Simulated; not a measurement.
**MgAsH2 (doublet): PBE, BLYP, r2SCAN, B97M-V, PBE0, B3LYP, wB97M-V, B2PLYP over vertical spin and charge gaps, def2-QZVPP**

Aim: run MgAsH2 (doublet) with these functionals over vertical spin and charge gaps, and hold them against the top wave-function level at the same points.

Method: def2-QZVPP, all electrons in the functionals, frozen cores in the correlation of double hybrids and RPA; program: unnamed code, Gaussian basis.

Plan: PBE, BLYP, r2SCAN, B97M-V, PBE0, B3LYP, wB97M-V, B2PLYP, at charge 0, doublet; charge 0, quartet; charge 1, singlet; charge 1, triplet (not every functional at every point).

8 further runs of the same task are left out: 1 that didn't finish, 7 set aside as unsound or not needed.

## 1. What is computed

The geometry is a PBE0/def2-TZVP stationary point (not a proven minimum). No spin-orbit coupling is included. The filled d shell of As may be among the frozen orbitals whatever the setting's name suggests.

4 atoms, charge 0, spin multiplicity 2.

Atoms are counted from 1 here; the program's logs count them from 0.

Bond lengths: As1–Mg2 2.551 Å, As1–H3 1.534 Å, Mg2–H4 1.706 Å. Angles: Mg2–As1–H3 87.2°, As1–Mg2–H4 179.1°.

Coordinates:

```xyz
4

As    0.00000   -0.02580    0.65514
Mg    0.00000    0.01629   -1.89533
H     0.00000    1.50777    0.60623
H     0.00000    0.01718   -3.60096
```

No dispersion term is added; B97M-V, wB97M-V hold VV10 nonlocal correlation. B3LYP takes the VWN-RPA correlation.

The geometry shown and the zero of energy belong to the point charge 0, doublet. The yardstick, RCCSD(T), and other wave-function levels (R restricted, U unrestricted, valence and pair active spaces) come from earlier runs.

## 2. PBE, charge 0, doublet

Contents of in.yaml:

```yaml
crystal:
  periodic: [false, false, false]
  atoms:
    - {symbol: As, position_ang: [0.000000, -0.025801, 0.655144]}
    - {symbol: Mg, position_ang: [0.000000, 0.016292, -1.895326]}
    - {symbol: H, position_ang: [0.000000, 1.507768, 0.606229]}
    - {symbol: H, position_ang: [0.000000, 0.017181, -3.600958]}
basis:
  gaussian: {orbitals: "def2-QZVPP.json"}
magnetization: {spin_polarized: true, initial_magnetization: 1}
hamiltonian: {xc: {name: PBE}}
output: {orbitals: {seedname: orbitals}}
```

Run with:

```sh
$ dft run in.yaml --threads 1 --pin off --events-out ev --progress --plain --max-ram 2393MiB
```

What it wrote:

```text
Functional definition: PBE
  name "PBE"
  cite "Perdew, Burke & Ernzerhof, Phys. Rev. Lett. 77, 3865 (1996) doi:10.1103/PhysRevLett.77.3865"
  parent pbe
  parameter kappa = 0.804
  parameter beta = 0.06672455060314922
  exchange = pbe_x(kappa = kappa, mu = beta*pi^2/3)
  correlation = pbe_c(beta = beta)
991 factors; their error is unknown
mean field evaluation 1: about -66304.5070 eV, gradient 1.7e1 eV
mean field evaluation 2: about -66304.4274 eV, gradient 1.6e1 eV
mean field evaluation 4: about -66306.4866 eV, gradient 8.1e-1 eV
mean field evaluation 8: about -66306.4816 eV, gradient 2.6e-2 eV
mean field evaluation 16: about -66304.9988 eV, gradient 6.1e0 eV
mean field evaluation 32: about -66306.4816 eV, gradient 6.5e-5 eV
mean field -66306.48162655 eV, -2436.7182556284 hartree, gradient 6.5e-5 eV, S^2 0.753483; 4 other end points of the search recorded, 0 dependent functions left out
reference -66306.48167530 eV, -2436.7182574198 hartree; 24, 23 occupied and 188, 189 virtual orbitals, 991 factors
Total energy: -66306.48167530 eV, -2436.7182574198 hartree
```

Wall time 15 s (1 thread of Arm Neoverse V1, shared host); peak memory 0.43 GiB.

From the report: ⟨S²⟩ of the determinant 0.753 (pure doublet: 0.75).

## 3. PBE, charge 1, singlet

Changes to in.yaml since step 2:

```diff
@@ -9,3 +9,4 @@
   gaussian: {orbitals: "def2-QZVPP.json"}
-magnetization: {spin_polarized: true, initial_magnetization: 1}
+total_charge: 1
+magnetization: {spin_polarized: true, initial_magnetization: 0}
 hamiltonian: {xc: {name: PBE}}
```

Launched as before.

What it wrote, cut to the lines that bear on the results:

```text
Functional definition: PBE
  name "PBE"
  cite "Perdew, Burke & Ernzerhof, Phys. Rev. Lett. 77, 3865 (1996) doi:10.1103/PhysRevLett.77.3865"
  parent pbe
[...]
991 factors; their error is unknown
[...]
mean field -66298.04722617 eV, -2436.4082971315 hartree, gradient 8.4e-6 eV, S^2 0.834314; 14 other end points of the search recorded, 0 dependent functions left out
reference -66298.04727072 eV, -2436.4082987686 hartree; 23, 23 occupied and 189, 189 virtual orbitals, 991 factors
Total energy: -66298.04727072 eV, -2436.4082987686 hartree
```

Wall time 64 s (1 thread of Arm Neoverse V1, shared host); peak memory 0.51 GiB.

From the report: ⟨S²⟩ of the determinant 0.834 (pure singlet: 0.00). The determinant of PBE (⟨S²⟩ 0.83) is far from a pure spin state, so its energy mixes those of several spin states; that is harmless only where they are near-degenerate.

From charge 0, doublet: +8.434 eV.

## 4. PBE, charge 1, triplet

Changes to in.yaml since step 3:

```diff
@@ -10,3 +10,3 @@
 total_charge: 1
-magnetization: {spin_polarized: true, initial_magnetization: 0}
+magnetization: {spin_polarized: true, initial_magnetization: 2}
 hamiltonian: {xc: {name: PBE}}
```

The command is unchanged.

What it wrote:

```text
Functional definition: PBE
  name "PBE"
  cite "Perdew, Burke & Ernzerhof, Phys. Rev. Lett. 77, 3865 (1996) doi:10.1103/PhysRevLett.77.3865"
  parent pbe
  parameter kappa = 0.804
  parameter beta = 0.06672455060314922
  exchange = pbe_x(kappa = kappa, mu = beta*pi^2/3)
  correlation = pbe_c(beta = beta)
991 factors; their error is unknown
mean field evaluation 1: about -66293.5098 eV, gradient 2.2e1 eV
mean field evaluation 2: about -66269.9785 eV, gradient 5.4e1 eV
mean field evaluation 4: about -66298.1030 eV, gradient 4.0e0 eV
mean field evaluation 8: about -66298.1910 eV, gradient 8.5e-2 eV
mean field evaluation 16: about -66298.1836 eV, gradient 7.9e-5 eV
mean field evaluation 32: about -66298.1836 eV, gradient 7.9e-5 eV
mean field -66298.18363777 eV, -2436.4133101651 hartree, gradient 7.9e-5 eV, S^2 2.010706; 1 other end points of the search recorded, 0 dependent functions left out
reference -66298.18368246 eV, -2436.4133118074 hartree; 24, 22 occupied and 188, 190 virtual orbitals, 991 factors
Total energy: -66298.18368246 eV, -2436.4133118074 hartree
```

It took 11 s on 1 thread of Arm Neoverse V1, shared host; peak memory 0.27 GiB.

From the report: ⟨S²⟩ of the determinant 2.011 (pure triplet: 2.00).

From charge 0, doublet: +8.298 eV.

## 5. BLYP, charge 0, doublet

Changes to in.yaml since step 4:

```diff
@@ -9,5 +9,3 @@
   gaussian: {orbitals: "def2-QZVPP.json"}
-total_charge: 1
-magnetization: {spin_polarized: true, initial_magnetization: 2}
-hamiltonian: {xc: {name: PBE}}
-output: {orbitals: {seedname: orbitals}}
+magnetization: {spin_polarized: true, initial_magnetization: 1}
+hamiltonian: {xc: {name: BLYP}}
```

Same command.

What it wrote:

```text
Functional definition: BLYP
  name "BLYP"
  cite "Becke, Phys. Rev. A 38, 3098 (1988) doi:10.1103/PhysRevA.38.3098"
  cite "Lee, Yang & Parr, Phys. Rev. B 37, 785 (1988) doi:10.1103/PhysRevB.37.785"
  parameter beta = 0.0042
  parameter a = 0.04918
  parameter b = 0.132
  parameter c = 0.2533
  parameter d = 0.349
  exchange = b88_x(beta = beta)
  correlation = lyp_c(a = a, b = b, c = c, d = d)
991 factors; their error is unknown
mean field evaluation 1: about -66318.3494 eV, gradient 1.8e1 eV
mean field evaluation 2: about -66317.9369 eV, gradient 1.8e1 eV
mean field evaluation 4: about -66320.6292 eV, gradient 9.5e-1 eV
mean field evaluation 8: about -66320.6253 eV, gradient 2.7e-2 eV
mean field evaluation 16: about -66320.6253 eV, gradient 2.3e-5 eV
mean field -66320.62534094 eV, -2437.2380275450 hartree, gradient 2.3e-5 eV, S^2 0.752402; 3 other end points of the search recorded, 0 dependent functions left out
reference -66320.62566295 eV, -2437.2380393787 hartree; 24, 23 occupied and 188, 189 virtual orbitals, 991 factors
Total energy: -66320.62566295 eV, -2437.2380393787 hartree
```

Wall time 17 s (1 thread of Arm Neoverse V1, shared host); peak memory 0.43 GiB.

From the report: ⟨S²⟩ of the determinant 0.752 (pure doublet: 0.75).

## 6. BLYP, charge 1, singlet

Changes to in.yaml since step 5:

```diff
@@ -9,3 +9,4 @@
   gaussian: {orbitals: "def2-QZVPP.json"}
-magnetization: {spin_polarized: true, initial_magnetization: 1}
+total_charge: 1
+magnetization: {spin_polarized: true, initial_magnetization: 0}
 hamiltonian: {xc: {name: BLYP}}
```

Same command.

What it wrote, cut to the lines that bear on the results:

```text
Functional definition: BLYP
  name "BLYP"
  cite "Becke, Phys. Rev. A 38, 3098 (1988) doi:10.1103/PhysRevA.38.3098"
  cite "Lee, Yang & Parr, Phys. Rev. B 37, 785 (1988) doi:10.1103/PhysRevB.37.785"
[...]
991 factors; their error is unknown
[...]
mean field -66312.34804263 eV, -2436.9338424427 hartree, gradient 3.1e-6 eV, S^2 0.805853; 15 other end points of the search recorded, 0 dependent functions left out
reference -66312.34836399 eV, -2436.9338542524 hartree; 23, 23 occupied and 189, 189 virtual orbitals, 991 factors
Total energy: -66312.34836399 eV, -2436.9338542524 hartree
```

It took 75 s on 1 thread of Arm Neoverse V1, shared host; peak memory 0.54 GiB.

From the report: ⟨S²⟩ of the determinant 0.806 (pure singlet: 0.00). The determinant of BLYP (⟨S²⟩ 0.81) is far from a pure spin state, so its energy mixes those of several spin states; that is harmless only where they are near-degenerate.

From charge 0, doublet: +8.277 eV.

## 7. BLYP, charge 1, triplet

Changes to in.yaml since step 6:

```diff
@@ -10,3 +10,3 @@
 total_charge: 1
-magnetization: {spin_polarized: true, initial_magnetization: 0}
+magnetization: {spin_polarized: true, initial_magnetization: 2}
 hamiltonian: {xc: {name: BLYP}}
```

The command is unchanged.

What it wrote:

```text
Functional definition: BLYP
  name "BLYP"
  cite "Becke, Phys. Rev. A 38, 3098 (1988) doi:10.1103/PhysRevA.38.3098"
  cite "Lee, Yang & Parr, Phys. Rev. B 37, 785 (1988) doi:10.1103/PhysRevB.37.785"
  parameter beta = 0.0042
  parameter a = 0.04918
  parameter b = 0.132
  parameter c = 0.2533
  parameter d = 0.349
  exchange = b88_x(beta = beta)
  correlation = lyp_c(a = a, b = b, c = c, d = d)
991 factors; their error is unknown
mean field evaluation 1: about -66307.7524 eV, gradient 2.2e1 eV
mean field evaluation 2: about -66284.1982 eV, gradient 5.3e1 eV
mean field evaluation 4: about -66312.3382 eV, gradient 4.2e0 eV
mean field evaluation 8: about -66312.4265 eV, gradient 5.6e-2 eV
mean field evaluation 16: about -66312.4191 eV, gradient 5.6e-5 eV
mean field evaluation 32: about -66312.4191 eV, gradient 5.6e-5 eV
mean field -66312.41911254 eV, -2436.9364542137 hartree, gradient 5.6e-5 eV, S^2 2.010868; 1 other end points of the search recorded, 0 dependent functions left out
reference -66312.41942946 eV, -2436.9364658603 hartree; 24, 22 occupied and 188, 190 virtual orbitals, 991 factors
Total energy: -66312.41942946 eV, -2436.9364658603 hartree
```

Wall time 12 s (1 thread of Arm Neoverse V1, shared host); peak memory 0.26 GiB.

From the report: ⟨S²⟩ of the determinant 2.011 (pure triplet: 2.00).

From charge 0, doublet: +8.206 eV.

## 8. r2SCAN, charge 0, doublet

Changes to in.yaml since step 7:

```diff
@@ -9,4 +9,3 @@
   gaussian: {orbitals: "def2-QZVPP.json"}
-total_charge: 1
-magnetization: {spin_polarized: true, initial_magnetization: 2}
-hamiltonian: {xc: {name: BLYP}}
+magnetization: {spin_polarized: true, initial_magnetization: 1}
+hamiltonian: {xc: {name: r2SCAN}}
```

The command is unchanged.

What it wrote, cut to the lines that bear on the results:

```text
Functional definition: r2SCAN
  name "r2SCAN"
  cite "Furness, Kaplan, Ning, Perdew & Sun, J. Phys. Chem. Lett. 11, 8208 (2020) doi:10.1021/acs.jpclett.0c02405"
  cite "Furness, Kaplan, Ning, Perdew & Sun, J. Phys. Chem. Lett. 11, 9248 (2020) doi:10.1021/acs.jpclett.0c03077"
  parent r2scan
[...]
991 factors; their error is unknown
[...]
mean field -66318.07024823 eV, -2437.1441296199 hartree, gradient 5.2e-5 eV, S^2 0.756547; 5 other end points of the search recorded, 0 dependent functions left out
reference -66318.07026852 eV, -2437.1441303657 hartree; 24, 23 occupied and 188, 189 virtual orbitals, 991 factors
Total energy: -66318.07026852 eV, -2437.1441303657 hartree
```

Wall time 34 s (1 thread of Arm Neoverse V1, shared host); peak memory 0.48 GiB.

From the report: ⟨S²⟩ of the determinant 0.757 (pure doublet: 0.75).

## 9. r2SCAN, charge 1, singlet

Changes to in.yaml since step 8:

```diff
@@ -9,3 +9,4 @@
   gaussian: {orbitals: "def2-QZVPP.json"}
-magnetization: {spin_polarized: true, initial_magnetization: 1}
+total_charge: 1
+magnetization: {spin_polarized: true, initial_magnetization: 0}
 hamiltonian: {xc: {name: r2SCAN}}
```

Same command.

What it wrote, cut to the lines that bear on the results:

```text
Functional definition: r2SCAN
  name "r2SCAN"
  cite "Furness, Kaplan, Ning, Perdew & Sun, J. Phys. Chem. Lett. 11, 8208 (2020) doi:10.1021/acs.jpclett.0c02405"
  cite "Furness, Kaplan, Ning, Perdew & Sun, J. Phys. Chem. Lett. 11, 9248 (2020) doi:10.1021/acs.jpclett.0c03077"
  parent r2scan
[...]
991 factors; their error is unknown
[...]
mean field -66309.55164395 eV, -2436.8310766868 hartree, gradient 1.1e-5 eV, S^2 0.901889; 17 other end points of the search recorded, 0 dependent functions left out
reference -66309.55166124 eV, -2436.8310773221 hartree; 23, 23 occupied and 189, 189 virtual orbitals, 991 factors
Total energy: -66309.55166124 eV, -2436.8310773221 hartree
```

Wall time 2.7 min (1 thread of Arm Neoverse V1, shared host); peak memory 0.59 GiB.

From the report: ⟨S²⟩ of the determinant 0.902 (pure singlet: 0.00). The determinant of r2SCAN (⟨S²⟩ 0.90) is far from a pure spin state, so its energy mixes those of several spin states; that is harmless only where they are near-degenerate.

From charge 0, doublet: +8.519 eV.

## 10. r2SCAN, charge 1, triplet

Changes to in.yaml since step 9:

```diff
@@ -10,3 +10,3 @@
 total_charge: 1
-magnetization: {spin_polarized: true, initial_magnetization: 0}
+magnetization: {spin_polarized: true, initial_magnetization: 2}
 hamiltonian: {xc: {name: r2SCAN}}
```

Launched as before.

What it wrote, cut to the lines that bear on the results:

```text
Functional definition: r2SCAN
  name "r2SCAN"
  cite "Furness, Kaplan, Ning, Perdew & Sun, J. Phys. Chem. Lett. 11, 8208 (2020) doi:10.1021/acs.jpclett.0c02405"
  cite "Furness, Kaplan, Ning, Perdew & Sun, J. Phys. Chem. Lett. 11, 9248 (2020) doi:10.1021/acs.jpclett.0c03077"
  parent r2scan
[...]
991 factors; their error is unknown
[...]
mean field -66309.71018685 eV, -2436.8369030309 hartree, gradient 2.1e-5 eV, S^2 2.023279; 1 other end points of the search recorded, 0 dependent functions left out
reference -66309.71020414 eV, -2436.8369036662 hartree; 24, 22 occupied and 188, 190 virtual orbitals, 991 factors
Total energy: -66309.71020414 eV, -2436.8369036662 hartree
```

Run time: 23 s. Hardware: 1 thread of Arm Neoverse V1, shared host; peak memory 0.31 GiB.

From the report: ⟨S²⟩ of the determinant 2.023 (pure triplet: 2.00).

From charge 0, doublet: +8.360 eV.

## 11. B97M-V, charge 0, doublet

Changes to in.yaml since step 10:

```diff
@@ -9,4 +9,3 @@
   gaussian: {orbitals: "def2-QZVPP.json"}
-total_charge: 1
-magnetization: {spin_polarized: true, initial_magnetization: 2}
-hamiltonian: {xc: {name: r2SCAN}}
+magnetization: {spin_polarized: true, initial_magnetization: 1}
+hamiltonian: {xc: {name: B97M-V}}
```

Launched as before.

What it wrote, cut to the lines that bear on the results:

```text
Functional definition: B97M-V
  name "B97M-V"
  cite "Mardirossian & Head-Gordon, J. Chem. Phys. 142, 074111 (2015) doi:10.1063/1.4907719"
  cite "Becke, J. Chem. Phys. 107, 8554 (1997) doi:10.1063/1.475007"
  cite "Vydrov & Van Voorhis, J. Chem. Phys. 133, 244103 (2010) doi:10.1063/1.3521275"
  # Of w^i u^j: cxij and so on, Table III.
[...]
  gx(w, u) = cx00 + cx01*u + cx02*u^2 + (cx10 + cx11*u)*w
  gss(w, u) = css00 + css02*u^2 + css10*w + (css32*w^3 + css42*w^4)*u^2
  gos(w, u) = cos00 + cos01*u + cos03*u^3 + cos10*w + cos32*w^3*u^2
[...]
      + integral(e_c_pw_mod_opposite_spin*gos(b97_w_opposite, b97_u_opposite)) + vv10(b, c)
991 factors; their error is unknown
[...]
mean field -66306.71129932 eV, -2436.7266959468 hartree, gradient 5.8e-5 eV, S^2 0.754982; 3 other end points of the search recorded, 0 dependent functions left out
reference -66306.71137026 eV, -2436.7266985539 hartree; 24, 23 occupied and 188, 189 virtual orbitals, 991 factors
Total energy: -66306.71137026 eV, -2436.7266985539 hartree
```

Run time: 49 s. Hardware: 1 thread of Arm Neoverse V1, shared host; peak memory 0.57 GiB.

From the report: ⟨S²⟩ of the determinant 0.755 (pure doublet: 0.75).

## 12. B97M-V, charge 1, singlet

Changes to in.yaml since step 11:

```diff
@@ -9,3 +9,4 @@
   gaussian: {orbitals: "def2-QZVPP.json"}
-magnetization: {spin_polarized: true, initial_magnetization: 1}
+total_charge: 1
+magnetization: {spin_polarized: true, initial_magnetization: 0}
 hamiltonian: {xc: {name: B97M-V}}
```

The command is unchanged.

What it wrote, cut to the lines that bear on the results:

```text
Functional definition: B97M-V
  name "B97M-V"
  cite "Mardirossian & Head-Gordon, J. Chem. Phys. 142, 074111 (2015) doi:10.1063/1.4907719"
  cite "Becke, J. Chem. Phys. 107, 8554 (1997) doi:10.1063/1.475007"
  cite "Vydrov & Van Voorhis, J. Chem. Phys. 133, 244103 (2010) doi:10.1063/1.3521275"
  # Of w^i u^j: cxij and so on, Table III.
[...]
  gx(w, u) = cx00 + cx01*u + cx02*u^2 + (cx10 + cx11*u)*w
  gss(w, u) = css00 + css02*u^2 + css10*w + (css32*w^3 + css42*w^4)*u^2
  gos(w, u) = cos00 + cos01*u + cos03*u^3 + cos10*w + cos32*w^3*u^2
[...]
      + integral(e_c_pw_mod_opposite_spin*gos(b97_w_opposite, b97_u_opposite)) + vv10(b, c)
991 factors; their error is unknown
[...]
mean field -66298.20726943 eV, -2436.4141786128 hartree, gradient 5.8e-6 eV, S^2 0.797083; 14 other end points of the search recorded, 0 dependent functions left out
reference -66298.20733451 eV, -2436.4141810043 hartree; 23, 23 occupied and 189, 189 virtual orbitals, 991 factors
Total energy: -66298.20733451 eV, -2436.4141810043 hartree
```

Wall time 4.4 min (1 thread of Arm Neoverse V1, shared host); peak memory 0.7 GiB.

From the report: ⟨S²⟩ of the determinant 0.797 (pure singlet: 0.00). The determinant of B97M-V (⟨S²⟩ 0.80) is far from a pure spin state, so its energy mixes those of several spin states; that is harmless only where they are near-degenerate.

From charge 0, doublet: +8.504 eV.

## 13. B97M-V, charge 1, triplet

Changes to in.yaml since step 12:

```diff
@@ -10,3 +10,3 @@
 total_charge: 1
-magnetization: {spin_polarized: true, initial_magnetization: 0}
+magnetization: {spin_polarized: true, initial_magnetization: 2}
 hamiltonian: {xc: {name: B97M-V}}
```

The command is unchanged.

What it wrote, cut to the lines that bear on the results:

```text
Functional definition: B97M-V
  name "B97M-V"
  cite "Mardirossian & Head-Gordon, J. Chem. Phys. 142, 074111 (2015) doi:10.1063/1.4907719"
  cite "Becke, J. Chem. Phys. 107, 8554 (1997) doi:10.1063/1.475007"
  cite "Vydrov & Van Voorhis, J. Chem. Phys. 133, 244103 (2010) doi:10.1063/1.3521275"
  # Of w^i u^j: cxij and so on, Table III.
[...]
  gx(w, u) = cx00 + cx01*u + cx02*u^2 + (cx10 + cx11*u)*w
  gss(w, u) = css00 + css02*u^2 + css10*w + (css32*w^3 + css42*w^4)*u^2
  gos(w, u) = cos00 + cos01*u + cos03*u^3 + cos10*w + cos32*w^3*u^2
[...]
      + integral(e_c_pw_mod_opposite_spin*gos(b97_w_opposite, b97_u_opposite)) + vv10(b, c)
991 factors; their error is unknown
[...]
mean field -66298.30797770 eV, -2436.4178795733 hartree, gradient 2.2e-5 eV, S^2 2.010013; 1 other end points of the search recorded, 0 dependent functions left out
reference -66298.30804305 eV, -2436.4178819748 hartree; 24, 22 occupied and 188, 190 virtual orbitals, 991 factors
Total energy: -66298.30804305 eV, -2436.4178819748 hartree
```

It took 33 s on 1 thread of Arm Neoverse V1, shared host; peak memory 0.39 GiB.

From the report: ⟨S²⟩ of the determinant 2.010 (pure triplet: 2.00).

From charge 0, doublet: +8.403 eV.

## 14. PBE0, charge 0, doublet

Changes to in.yaml since step 13:

```diff
@@ -9,4 +9,4 @@
   gaussian: {orbitals: "def2-QZVPP.json"}
-total_charge: 1
-magnetization: {spin_polarized: true, initial_magnetization: 2}
-hamiltonian: {xc: {name: B97M-V}}
+magnetization: {spin_polarized: true, initial_magnetization: 1}
+hamiltonian: {xc: {name: PBE0}}
+output: {orbitals: {seedname: orbitals}}
```

The command is unchanged.

What it wrote:

```text
Functional definition: PBE0
  name "PBE0"
  cite "Adamo & Barone, J. Chem. Phys. 110, 6158 (1999) doi:10.1063/1.478522"
  cite "Perdew, Burke & Ernzerhof, Phys. Rev. Lett. 77, 3865 (1996) doi:10.1103/PhysRevLett.77.3865"
  parent pbe
  parameter a = 0.25
  parameter kappa = 0.804
  parameter beta = 0.06672455060314922
  exchange = (1 - a)*pbe_x(kappa = kappa, mu = beta*pi^2/3) + a*exact_x
  correlation = pbe_c(beta = beta)
1060 factors; their error is unknown
mean field evaluation 1: about -66307.7296 eV, gradient 1.1e1 eV
mean field evaluation 2: about -66308.2233 eV, gradient 7.2e0 eV
mean field evaluation 4: about -66308.5636 eV, gradient 4.7e-1 eV
mean field evaluation 8: about -66308.7486 eV, gradient 1.6e-1 eV
mean field evaluation 16: about -66308.7486 eV, gradient 8.0e-5 eV
mean field -66308.74861298 eV, -2436.8015658429 hartree, gradient 2.2e-5 eV, S^2 0.754718; 1 other end points of the search recorded, 0 dependent functions left out
reference -66308.74864874 eV, -2436.8015671570 hartree; 24, 23 occupied and 188, 189 virtual orbitals, 1060 factors
Total energy: -66308.74864874 eV, -2436.8015671570 hartree
```

It took 14 s on 1 thread of Arm Neoverse V1, shared host; peak memory 0.52 GiB.

From the report: ⟨S²⟩ of the determinant 0.755 (pure doublet: 0.75).

(Continued in part 2 of 2.)
